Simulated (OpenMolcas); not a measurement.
# Ir⁶⁺ among point charges: CASSCF and CASPT2 levels and susceptibility

How does a field of 8 point charges split the states of Ir⁶⁺, and what χT follows?

Program: OpenMolcas 26.06. Level of theory: state-averaged CASSCF and CASPT2, spin-orbit coupling by RASSI with atomic mean-field integrals. These are calculated values, not measurements, unless marked.

## 1. The atom as given

| Item | Value |
| --- | --- |
| Species | Ir⁶⁺ (iridium, Z = 77, 71 electrons) |
| Basis | ANO-RCC-VTZP [8s7p5d3f1g], 84 functions |
| Scalar Hamiltonian | DKH2, point nucleus |
| Inactive shells | 1s 2s 2p 3s 3p 3d 4s 4p 4d 4f 5s 5p |
| Active space | 3 electrons in 5 orbitals (5d) |
| Some configurations of this space | 5d3 |
| Orbitals | optimised for each spin and parity, averaged over all roots |

The outer shells:

5d3
```
5d [↑ ][↑ ][↑ ][  ][  ]
```

The ion sits among 8 point charges of -1.2 e arranged as a cube (Oh), 2.1 Å from the ion.

Each step is its own input file, run in one work folder so that later steps find the files of earlier ones. Labels, J, g values, rates, χT and fits are worked out afterwards by a script from the matrices that RASSI stores. The input lists half of the charges; inversion (Group=XYZ) makes the rest.

## 2. GATEWAY and SEWARD: basis and integrals

Input file a.inp:

```
&GATEWAY
Coord
1

Ir 0.0 0.0 0.0
Basis=ANO-RCC-VTZP
Group=XYZ
NoMove
AngMom=0.0 0.0 0.0
AMFI
XField
4 Angstrom 0
1.212436 1.212436 1.212436 -1.200000
1.212436 1.212436 -1.212436 -1.200000
1.212436 -1.212436 1.212436 -1.200000
1.212436 -1.212436 -1.212436 -1.200000
&SEWARD
```

Run with:

```
OMP_NUM_THREADS=1 MOLCAS_MEM=1689 MOLCAS_PROJECT=a pymolcas a.inp > a.log
```

Standard output:

```text
Basis set label: IR.ANO-RCC...8S7P5D3F1G.

      Electronic valence basis set:
      ------------------
      Associated Effective Charge  77.000000 au
      Associated Actual Charge     77.000000 au
      Nuclear Model: Point charge

      Shell  nPrim  nBasis  Cartesian Spherical Contaminant
         s      24       8        X
         p      21       7        X
         d      15       5                 X
         f      11       3                 X
         g       4       1                 X
                  Relativistic Douglas-Kroll-Hess integrals:
                    - DKH order of Hamiltonian: 2
                    - DKH order of Properties : 0
                  Atomic mean-field integrals
```

## 3. Reference wave functions, quartets of even parity, 10 roots

Input file a.inp:

```
&RASSCF
FileOrb=start.orb
Symmetry=1
Spin=4
nActEl=3 0 0
Inactive=15 19
Ras2=5 0
CIRoot=10 10 1
SDav=10
CIMx=300
Iter=120 100
PrWF=0.3
OrbListing=Nothing
MaxOrb=0
>>> COPY $Project.JobIph JOB001
```

Run with:

```
OMP_NUM_THREADS=1 MOLCAS_MEM=1689 MOLCAS_PROJECT=a pymolcas a.inp > a.log
```

start.orb holds the contracted functions of the basis, ordered by shell, or the orbitals of the step before.

Standard output (excerpt; [...] marks lines left out):

```text
[...]
      Number of active orbitals                  5
[...]
      Spin quantum number                      1.5
[...]
      Active orbitals                            5   0
[...]
      Number of CSFs                            10
      Number of root(s) required                10
[...]
      Convergence after  8 iterations
[...]
      Natural orbitals and occupation numbers for root  1
      sym 1:   0.046302   0.046302   0.953698   0.953698   1.000000
      Natural orbitals and occupation numbers for root  2
      sym 1:   0.949812   0.050188   1.000000   0.050188   0.949812
      Natural orbitals and occupation numbers for root  3
      sym 1:   0.133419   0.866581   1.000000   0.133419   0.866581
::    RASSCF root number  1 Total energy: -17817.02886582
::    RASSCF root number  2 Total energy: -17817.02886582
::    RASSCF root number  3 Total energy: -17817.02886582
[...]
::    RASSCF root number  7 Total energy: -17817.00342047
::    RASSCF root number  8 Total energy: -17816.95343225
::    RASSCF root number  9 Total energy: -17816.95343225
::    RASSCF root number 10 Total energy: -17816.95343225
```

## 4. CASSCF: doublets of even parity, 40 roots

Input file a.inp:

```
&RASSCF
FileOrb=start.orb
Symmetry=1
Spin=2
nActEl=3 0 0
Inactive=15 19
Ras2=5 0
CIRoot=40 40 1
SDav=40
CIMx=300
Iter=120 100
PrWF=0.3
OrbListing=Nothing
MaxOrb=0
>>> COPY $Project.JobIph JOB002
```

Standard output (excerpt; [...] marks lines left out):

```text
[...]
      Number of active orbitals                  5
[...]
      Spin quantum number                      0.5
[...]
      Active orbitals                            5   0
[...]
      Number of CSFs                            40
      Number of root(s) required                40
[...]
      Convergence after  7 iterations
[...]
      Natural orbitals and occupation numbers for root  1
      sym 1:   0.125843   0.175419   0.925883   0.129414   1.643441
      Natural orbitals and occupation numbers for root  2
      sym 1:   0.161274   0.111699   1.643441   0.157703   0.925883
      Natural orbitals and occupation numbers for root  3
      sym 1:   0.396909   0.384951   0.714901   0.550890   0.952350
::    RASSCF root number  1 Total energy: -17816.95870662
::    RASSCF root number  2 Total energy: -17816.95870662
::    RASSCF root number  3 Total energy: -17816.95164579
[...]
::    RASSCF root number 27 Total energy: -17816.91079670
::    RASSCF root number 28 Total energy: -17816.91079670
::    RASSCF root number 29 Total energy: -17816.85953340
::    RASSCF root number 30 Total energy: -17816.85953340
```

## 5. State interaction with spin-orbit coupling

Input file a.inp:

```
&RASSI
NrOfJobIphs=2 10 40
1 2 3 4 5 6 7 8 9 10
1 2 3 4 5 6 7 8 9 10 11 12 13 14 15 16 17 18 19 20 21 22 23 24 25 26 27
28 29 30 31 32 33 34 35 36 37 38 39 40
IphNames
JOB001
JOB002
EJob
SpinOrbit
DIPRint=1.0
SOCoupling=1000.0
Subsets=2
Property=9
'ANGMOM' 1 'ANGMOM' 2 'ANGMOM' 3 'MLTPL  1' 1 'MLTPL  1' 2 'MLTPL  1' 3
'AMFI' 1 'AMFI' 2 'AMFI' 3
SOProperty=3
'ANGMOM' 1 'ANGMOM' 2 'ANGMOM' 3
```

Run with:

```
OMP_NUM_THREADS=1 MOLCAS_MEM=1689 MOLCAS_PROJECT=a pymolcas a.inp > a.log
```

Standard output:

```text
SPIN-FREE ENERGIES:
  (Shifted by EMIN (a.u.) =     -17817.0288658165)

 SF State       Relative EMIN(au)   Rel lowest level(eV)    D:o, cm**(-1)      L_eff

     1             0.0000000000        0.0000000000              0.0000         3.0
     2             0.0000000000        0.0000000000              0.0000         3.0
     3             0.0000000000        0.0000000000              0.0000         3.0
     4             0.0114167746        0.3106662625           2505.6924         3.0
     5             0.0114167746        0.3106662625           2505.6924         3.0
     6             0.0114167746        0.3106662625           2505.6924         3.0
     7             0.0254453479        0.6924031907           5584.6084         3.0
    11             0.0701591943        1.9091289349          15398.1633         4.0
    12             0.0701591943        1.9091289349          15398.1633         4.0
    10             0.0754335622        2.0526517965          16555.7533         1.0
     8             0.0754335622        2.0526517965          16555.7533         1.0
     9             0.0754335622        2.0526517965          16555.7533         1.0
    13             0.0772200314        2.1012641015          16947.8379         4.0
    14             0.0772200314        2.1012641015          16947.8379         4.0
    15             0.0772200314        2.1012641015          16947.8379         4.0
    16             0.0782625795        2.1296332794          17176.6508         4.2
    17             0.0782625795        2.1296332794          17176.6508         4.2
    18             0.0782625795        2.1296332794          17176.6508         4.2
    19             0.0850452454        2.3141990202          18665.2739         4.0
    20             0.0977039036        2.6586586590          21443.5282         2.8
    21             0.0977039036        2.6586586590          21443.5282         2.8
    22             0.0977039036        2.6586586590          21443.5282         2.8
    23             0.1025217388        2.7897586337          22500.9208         4.9
    24             0.1025217388        2.7897586337          22500.9208         4.9
    25             0.1025217388        2.7897586337          22500.9208         4.9
    26             0.1026698486        2.7937889050          22533.4272         4.6
    27             0.1026698486        2.7937889050          22533.4272         4.6
    28             0.1026698486        2.7937889050          22533.4272         4.6
    29             0.1077234842        2.9313053376          23642.5720         4.8
    30             0.1077234842        2.9313053376          23642.5720         4.8
    31             0.1149619838        3.1282749443          25231.2390         4.1
    32             0.1149619838        3.1282749443          25231.2390         4.1
    33             0.1149619838        3.1282749443          25231.2390         4.1
    34             0.1165653332        3.1719043053          25583.1335         2.3
    35             0.1165653332        3.1719043053          25583.1335         2.3
    36             0.1180691160        3.2128243191          25913.1757         2.8
    37             0.1180691160        3.2128243191          25913.1757         2.8
    38             0.1180691160        3.2128243191          25913.1757         2.8
    39             0.1693324167        4.6077697941          37164.1697         3.0
    40             0.1693324167        4.6077697941          37164.1697         3.0
Eigenvalues of complex Hamiltonian:
   -----------------------------------
  (Shifted by EMIN (a.u.) =     -17817.0288658165)

 SO State       Relative EMIN(au)   Rel lowest level(eV)    D:o, cm**(-1)     J-value

     1            -0.0683447222        0.0000000003              0.0000         1.0
     2            -0.0683447222        0.0000000003              0.0000         1.0
     3            -0.0683447222        0.0000000000              0.0000         1.4
     4            -0.0683447222        0.0000000000              0.0000         1.4
     5            -0.0353663259        0.8973878781           7237.9214         2.0
     6            -0.0353663259        0.8973878781           7237.9214         2.0
     7            -0.0294395777        1.0586629146           8538.6923         2.3
     8            -0.0294395777        1.0586629146           8538.6923         2.3
     9            -0.0294395777        1.0586629148           8538.6923         1.6
    10            -0.0294395777        1.0586629148           8538.6923         1.6
    11            -0.0029402680        1.7797458645          14354.6185         2.8
    12            -0.0029402680        1.7797458645          14354.6185         2.8
    13            -0.0028819271        1.7813334026          14367.4228         2.6
    14            -0.0028819271        1.7813334026          14367.4228         2.6
    15            -0.0028819271        1.7813334024          14367.4228         3.0
    16            -0.0028819271        1.7813334024          14367.4228         3.0
    17            -0.0011098487        1.8295541112          14756.3491         2.8
    18            -0.0011098487        1.8295541112          14756.3491         2.8
    19             0.0123931691        2.1969899456          17719.9189         3.1
    20             0.0123931691        2.1969899457          17719.9189         3.0
    21             0.0123931691        2.1969899457          17719.9189         3.0
    22             0.0123931691        2.1969899456          17719.9189         3.1
    23             0.0124448121        2.1983952231          17731.2533         3.5
    24             0.0124448121        2.1983952231          17731.2533         3.5
    25             0.0208742242        2.4277712094          19581.2954         3.2
    26             0.0208742242        2.4277712095          19581.2954         3.3
    27             0.0208742242        2.4277712095          19581.2954         3.3
    28             0.0208742242        2.4277712094          19581.2954         3.2
    29             0.0232485571        2.4923801007          20102.4012         2.6
    30             0.0232485571        2.4923801007          20102.4012         2.5
    31             0.0232485571        2.4923801006          20102.4012         2.6
    32             0.0232485571        2.4923801006          20102.4012         2.5
    33             0.0329162419        2.7554512040          22224.2128         0.7
    34             0.0329162419        2.7554512040          22224.2128         0.7
    35             0.0616598201        3.5376038126          28532.6990         2.9
    36             0.0616598201        3.5376038128          28532.6990         3.2
    37             0.0616598201        3.5376038128          28532.6990         3.1
    38             0.0616598201        3.5376038126          28532.6990         2.8
    39             0.0623455832        3.5562643771          28683.2066         2.8
    40             0.0623455832        3.5562643771          28683.2066         2.8
    41             0.0651034689        3.6313102722          29288.4926         3.2
Weights of the five most important spin-orbit-free states for each spin-orbit state.

 SO State  Total energy (au)           Spin-free states, spin, and weights
 -------------------------------------------------------------------------------------------------------
    1        -0.068345       3 1.5  0.2823    6 1.5  0.1065    5 1.5  0.1041    1 1.5  0.1002    4 1.5  0.0925
    2        -0.068345       3 1.5  0.2824    6 1.5  0.1066    5 1.5  0.1053    1 1.5  0.1008    4 1.5  0.0913
    3        -0.068345       2 1.5  0.2272    1 1.5  0.2114    4 1.5  0.1108    5 1.5  0.0968    6 1.5  0.0955
    4        -0.068345       2 1.5  0.2264    1 1.5  0.2121    4 1.5  0.1097    5 1.5  0.0980    6 1.5  0.0956
    5        -0.035366       2 1.5  0.2432    1 1.5  0.2432    3 1.5  0.2432    4 1.5  0.0739    6 1.5  0.0739
    6        -0.035366       2 1.5  0.2432    1 1.5  0.2432    3 1.5  0.2432    4 1.5  0.0739    6 1.5  0.0739
    7        -0.029440       5 1.5  0.2188    6 1.5  0.1694    7 1.5  0.1418    1 1.5  0.1229    2 1.5  0.1127
    8        -0.029440       5 1.5  0.2189    6 1.5  0.1694    7 1.5  0.1418    1 1.5  0.1245    2 1.5  0.1112
    9        -0.029440       4 1.5  0.2329    7 1.5  0.1418    6 1.5  0.1413    3 1.5  0.1247    2 1.5  0.1107
   10        -0.029440       4 1.5  0.2329    7 1.5  0.1418    6 1.5  0.1412    3 1.5  0.1247    2 1.5  0.1092
   11        -0.002940       4 1.5  0.2139    6 1.5  0.2139    5 1.5  0.2139    3 1.5  0.0659    2 1.5  0.0659
   12        -0.002940       4 1.5  0.2139    6 1.5  0.2139    5 1.5  0.2139    3 1.5  0.0659    1 1.5  0.0659
```

Time for these steps: 7.4 s (1 thread of Intel Xeon 6975P-C (Granite Rapids), shared host).

Spin-free states, with their symmetry labels:

```csv
state,degeneracy,E (cm-1),free-ion L (%)
4T1,3,0,F (99)
4T2,3,2506,F (100)
4A2,1,5585,F (100)
2E,2,15398,G (71)
4T1,3,16556,P (99)
2T2,3,16948,G (94)
2T1,3,17177,G (83)
2A1,1,18665,G (100)
2T1,3,21444,P (68)
2T1,3,22501,H (90)
2T2,3,22533,H (79)
2E,2,23643,H (81)
2T1,3,25231,H (63)
2E,2,25583,D (88)
2T2,3,25913,D (80)
2T1,3,37164,F (98)
2T2,3,37206,F (99)
2A2,1,38114,F (100)
2T2,3,58184,D (99)
2E,2,58453,D (100)
```

With spin-orbit coupling:

| E (cm-1) | Degeneracy | Label | 2S+1 | g |
| --- | --- | --- | --- | --- |
| 0.0 | 4 | Γ8 | 4 |  |
| 7238 | 2 | Γ7 | 4 | 1.96 1.96 1.96 |
| 8539 | 4 | Γ8 | 4 |  |
| 14355 | 2 | Γ7 | 4 | 3.74 3.74 3.74 |
| 14367 | 4 | Γ8 | 4 |  |
| 14756 | 2 | Γ6 | 4 | 2.20 2.20 2.20 |
| 17720 | 4 | Γ8 | 4 |  |
| 17731 | 2 | Γ6 | 4 | 3.88 3.88 3.88 |
| 19581 | 4 | Γ8 | 4 |  |
| 20102 | 4 | Γ8 | 4 |  |
| 22224 | 2 | Γ6 | 4 | 2.14 2.14 2.14 |
| 28533 | 4 | Γ8 | 2 |  |
| 28683 | 2 | Γ7 | 2 | 2.83 2.83 2.83 |
| 29288 | 2 | Γ6 | 2 | 0.05 0.05 0.05 |
| 30101 | 4 | Γ8 | 2 |  |
| 30783 | 2 | Γ6 | 2 | 1.77 1.77 1.77 |
| 31587 | 4 | Γ8 | 2 |  |
| 31858 | 2 | Γ7 | 4 | 2.58 2.58 2.58 |
| 31949 | 4 | Γ8 | 4 |  |
| 36592 | 4 | Γ8 | 2 |  |
| 38145 | 2 | Γ6 | 2 | 1.24 1.24 1.24 |
| 39734 | 4 | Γ8 | 2 |  |
| 39900 | 2 | Γ6 | 2 | 3.88 3.88 3.88 |
| 40718 | 2 | Γ7 | 2 | 3.84 3.84 3.84 |

Principal g values are given for doublets only; a zero marks a field direction without first-order Zeeman splitting.

Powder χT (cm³ K/mol): 0.10 at 2 K, 0.10 at 5 K, 0.10 at 10 K, 0.10 at 20 K, 0.11 at 50 K, 0.11 at 100 K, 0.11 at 150 K, 0.11 at 200 K, 0.12 at 250 K, 0.12 at 300 K.

A ligand-field fit to the states below 45000 cm-1 gives 10Dq = -3094 cm-1, B = 967 cm-1 and C = 4048 cm-1 (C/B = 4.19), with a deviation of 55 cm-1.

Orbitals of the lowest block (energies include the constant potential of the surroundings):

| shell | space | energy (hartree) | mean occupation | ⟨r²⟩ (bohr²) |
| --- | --- | --- | --- | --- |
| 1s | inactive | -2806.8852 | 2.000 | 0.000388 |
| 2s | inactive | -497.3413 | 2.000 | 0.00633 |
| 2p | inactive | -434.2091 | 6.000 | 0.00529 |
| 3s | inactive | -119.2336 | 2.000 | 0.0413 |
| 3p | inactive | -100.3285 | 6.000 | 0.0421 |
| 3d | inactive | -78.5094 | 10.000 | 0.0352 |
| 4s | inactive | -27.1992 | 2.000 | 0.203 |
| 4p | inactive | -20.8517 | 6.000 | 0.229 |
| 4d | inactive | -12.6986 | 10.000 | 0.264 |
| 4f | inactive | -3.6364 | 14.000 | 0.337 |
| 5s | inactive | -4.7492 | 2.000 | 1.06 |
| 5p | inactive | -2.9090 | 6.000 | 1.35 |
| 5d | RAS2 |  | 3.000 | 2.20 |

(Part 1 of 2 ends here.)
